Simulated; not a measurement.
# C₃H₁₀HfO: a spread of methods and bases, part 2 of 2

Gaussian basis; the settings change from run to run.

### Step 8. r2SCANh/def2-mTZVPP

This run has D3(BJ) dispersion.

in.yaml

```yaml
crystal:
  periodic: [false, false, false]
  atoms:
    - {symbol: C, position_ang: [-1.884785, -0.698080, 0.650085]}
    - {symbol: Hf, position_ang: [0.024921, 0.358520, 0.216465]}
    - {symbol: C, position_ang: [1.697818, -1.012856, 0.738011]}
    - {symbol: C, position_ang: [0.113705, 0.732348, -1.975188]}
    - {symbol: O, position_ang: [0.145469, 1.994897, 1.197260]}
    - {symbol: H, position_ang: [-2.233489, -0.582439, 1.682121]}
    - {symbol: H, position_ang: [-1.769009, -1.774865, 0.464920]}
    - {symbol: H, position_ang: [-2.691593, -0.346172, -0.005993]}
    - {symbol: H, position_ang: [1.837682, -1.755052, -0.059916]}
    - {symbol: H, position_ang: [2.658068, -0.504562, 0.879005]}
    - {symbol: H, position_ang: [1.488141, -1.570443, 1.659888]}
    - {symbol: H, position_ang: [1.148573, 0.856463, -2.319370]}
    - {symbol: H, position_ang: [-0.442031, 1.620787, -2.295002]}
    - {symbol: H, position_ang: [-0.304056, -0.125444, -2.520056]}
    - {symbol: H, position_ang: [0.210587, 2.806889, 1.687780]}
basis:
  gaussian: {orbitals: def2-mTZVPP}
hamiltonian: {xc: {name: r2SCANh}, dispersion: d3bj}
output: {forces: true}
```

On the command line:

```bash
$ dft run in.yaml --threads 4 --pin off --events-out ev --progress --plain --max-ram 11315MiB
```

The program printed:

```text
Warning: the engine holds no damping parameters fitted to this dispersion correction and functional, so the run takes those fitted to r2scanh beside the three-body term, which d3bj leaves out (hamiltonian.dispersion, under Limitations)
Functional definition: r2SCANh
  name "r2SCANh"
  cite "Bursch, Neugebauer, Ehlert & Grimme, J. Chem. Phys. 156, 134105 (2022) doi:10.1063/5.0086040"
  cite "Furness, Kaplan, Ning, Perdew & Sun, J. Phys. Chem. Lett. 11, 8208 (2020) doi:10.1021/acs.jpclett.0c02405"
  cite "Furness, Kaplan, Ning, Perdew & Sun, J. Phys. Chem. Lett. 11, 9248 (2020) doi:10.1021/acs.jpclett.0c03077"
  parent r2scan
  parameter a = 0.1
  parameter k0 = 0.174
  parameter k1 = 0.065
  parameter a1 = 4.9479
  exchange = (1 - a)*r2scan_x(k0 = k0, k1 = k1, a1 = a1) + a*exact_x
  correlation = r2scan_c
1638 factors; integrals over basis functions are off by at most 1.2e-3 eV
mean field evaluation 1: about -6606.6761 eV, gradient 1.0e2 eV
mean field evaluation 2: about -6565.7332 eV, gradient 1.7e2 eV
mean field evaluation 4: about -6627.8867 eV, gradient 1.1e1 eV
mean field evaluation 8: about -6628.1696 eV, gradient 9.5e-1 eV
mean field evaluation 16: about -6628.1718 eV, gradient 8.5e-5 eV
mean field -6628.17176309 eV, -243.5808195573 hartree, gradient 1.5e-5 eV, S^2 0.000000; 0 other end points of the search recorded, 0 dependent functions left out
the calculation of the forces begins
reference -6628.17177410 eV, -243.5808199621 hartree; 24, 24 occupied and 143, 143 virtual orbitals, 1638 factors
Total energy: -6628.26172961 eV, -243.5841257661 hartree
Atom 0 at    -1.884785    -0.698080     0.650085 Å, force     0.005032    -0.000993    -0.004236 eV/Å
Atom 1 at     0.024921     0.358520     0.216465 Å, force    -0.016094    -0.184001    -0.107385 eV/Å
Atom 2 at     1.697818    -1.012856     0.738011 Å, force    -0.004500    -0.000675    -0.004146 eV/Å
Atom 3 at     0.113705     0.732348    -1.975188 Å, force    -0.000824    -0.005372     0.001989 eV/Å
Atom 4 at     0.145469     1.994897     1.197260 Å, force     0.016973     0.238572     0.141145 eV/Å
Atom 5 at    -2.233489    -0.582439     1.682121 Å, force    -0.012246    -0.016100    -0.031394 eV/Å
Atom 6 at    -1.769009    -1.774865     0.464920 Å, force    -0.029886     0.016299     0.013658 eV/Å
Atom 7 at    -2.691593    -0.346172    -0.005993 Å, force     0.000105    -0.025747     0.026767 eV/Å
Atom 8 at     1.837682    -1.755052    -0.059916 Å, force     0.020954     0.003423     0.029234 eV/Å
Atom 9 at     2.658068    -0.504562     0.879005 Å, force    -0.011376    -0.034327     0.004008 eV/Å
Atom 10 at     1.488141    -1.570443     1.659888 Å, force     0.028748    -0.001100    -0.021952 eV/Å
Atom 11 at     1.148573     0.856463    -2.319370 Å, force    -0.032387     0.000508    -0.018645 eV/Å
Atom 12 at    -0.442031     1.620787    -2.295002 Å, force     0.022357    -0.025454    -0.016835 eV/Å
Atom 13 at    -0.304056    -0.125444    -2.520056 Å, force     0.012113     0.032862    -0.014188 eV/Å
Atom 14 at     0.210587     2.806889     1.687780 Å, force     0.001030     0.002104     0.001981 eV/Å
Dipole moment:     0.019261     0.245379     0.149000 e Å
```

Run time: 7 s. Hardware: 4 threads of Arm Neoverse V1, shared host.

Largest force 0.278 eV/Å, dipole 1.38 D.

### Step 9. wB97M-V/def2-TZVP

This run has charge -1, multiplicity 2.

in.yaml: that of step 8 with these lines changed.

```diff
@@ -19,4 +19,5 @@
 basis:
-  gaussian: {orbitals: def2-mTZVPP}
-hamiltonian: {xc: {name: r2SCANh}, dispersion: d3bj}
-output: {forces: true}
+  gaussian: {orbitals: def2-TZVP}
+total_charge: -1
+magnetization: {spin_polarized: true, initial_magnetization: 1}
+hamiltonian: {xc: {name: wB97M-V}}
```

Launched as before.

The program printed:

```text
Functional definition: wB97M-V
  name "wB97M-V"
  cite "Mardirossian & Head-Gordon, J. Chem. Phys. 144, 214110 (2016) doi:10.1063/1.4952647"
  cite "Becke, J. Chem. Phys. 107, 8554 (1997) doi:10.1063/1.475007"
  cite "Vydrov & Van Voorhis, J. Chem. Phys. 133, 244103 (2010) doi:10.1063/1.3521275"
  # Of w^i u^j: cxij and so on, Table III.
  parameter omega = 0.3/bohr
  parameter cx = 0.15
  parameter cx01 = 1.007
  parameter cx10 = 0.259
  parameter css00 = 0.443
  parameter css04 = -1.437
  parameter css10 = -4.535
  parameter css20 = -3.390
  parameter css43 = 4.278
  parameter cos00 = 1.000
  parameter cos10 = 1.358
  parameter cos20 = 2.924
  parameter cos21 = -8.812
  parameter cos60 = -1.390
  parameter cos61 = 9.142
  parameter b = 6.0
  parameter c = 0.01
  gx(w, u) = 1 - cx + cx01*u + cx10*w
  gss(w, u) = css00 + css04*u^4 + css10*w + css20*w^2 + css43*w^4*u^3
  gos(w, u) = cos00 + cos10*w + (cos20 + cos21*u)*w^2 + (cos60 + cos61*u)*w^6
  exchange = spin_sum(e_x_unif_sr(omega)*gx(b97_w, b97_u_x)) + cx*exact_x_sr(omega) + exact_x_lr(omega)
  correlation = spin_sum(e_c_pw_mod_same_spin*gss(b97_w, b97_u_same))
      + integral(e_c_pw_mod_opposite_spin*gos(b97_w_opposite, b97_u_opposite)) + vv10(b, c)
1489 factors; their error is unknown
434 factors; integrals over basis functions are off by at most 8.5e-6 eV
mean field evaluation 1: about -6615.8173 eV, gradient 4.7e1 eV
mean field evaluation 2: about -6617.2833 eV, gradient 4.5e1 eV
mean field evaluation 4: about -6625.4843 eV, gradient 2.2e0 eV
mean field evaluation 8: about -6625.5354 eV, gradient 7.9e-2 eV
mean field evaluation 16: about -6625.5218 eV, gradient 9.7e-3 eV
mean field evaluation 32: about -6625.5218 eV, gradient 2.2e-4 eV
mean field evaluation 64: about -6625.5008 eV, gradient 1.0e-2 eV
mean field -6625.52179231 eV, -243.4834349275 hartree, gradient 8.1e-6 eV, S^2 0.750556; 6 other end points of the search recorded, 0 dependent functions left out
reference -6625.52186559 eV, -243.4834376205 hartree; 25, 24 occupied and 199, 200 virtual orbitals, 1489 factors
Total energy: -6625.52186559 eV, -243.4834376205 hartree
```

Wall time 3.4 min (4 threads of Arm Neoverse V1, shared host); peak memory 1.6 GiB.

⟨S²⟩ 0.751.

### Step 10. The runs in one table

| level | charge | multiplicity | geometry | functions | energy (eV) | time |
| --- | --- | --- | --- | --- | --- | --- |
| SPW92/def2-TZVP | 0 | 1 | shaken | 224 | -6581.696 | 2.3 s |
| revPBE0/x2c-TZVPPall | 0 | 1 | relaxed | 361 | -415685.103 | 22 s |
| BHLYP/def2-TZVP | 0 | 1 | relaxed | 224 | -6626.377 | 9 s |
| SVWN5/def2-TZVPD | 1 | 2 | relaxed | 284 | -6573.985 | 17 s |
| BLYP/def2-mTZVP | 0 | 1 | relaxed, point charge | 147 | -6628.693 | 10 s |
| PBE0/def2-TZVPD | 0 | 1 | relaxed | 284 | -6625.614 | 5.5 s |
| r2SCANh/def2-mTZVPP | 0 | 1 | relaxed | 167 | -6628.262 | 7 s |
| wB97M-V/def2-TZVP | -1 | 2 | relaxed | 224 | -6625.522 | 3.4 min |

### Step 11. Outcome

This closing draws on all 2 parts.

```
                                         quantity                       value
                                             runs                           8
                                         quickest      SPW92/def2-TZVP, 2.3 s
                                          slowest  wB97M-V/def2-TZVP, 3.4 min
spread of total energies, same state and geometry                 409059.5 eV
                  dipole, same state and geometry              1.30 to 1.47 D
```

What this shows: Run time spans a factor of 91, from SPW92/def2-TZVP to wB97M-V/def2-TZVP. The jobs differ in tasks and options as well as level. The totals spread over 409059 eV; they can't be compared across methods or bases. Some of these runs are scalar-relativistic and others not, which shifts the totals of all-electron atoms past neon by several eV an atom and more; core potentials, where a basis has them, take the core out of the total altogether. At the PBE0-D4/def2-TZVP geometry and in the same state, the sound runs without point charges leave forces up to 0.56 eV/Å (BHLYP/def2-TZVP). At that geometry and state the dipole changes by 12 % between the lowest and highest value.
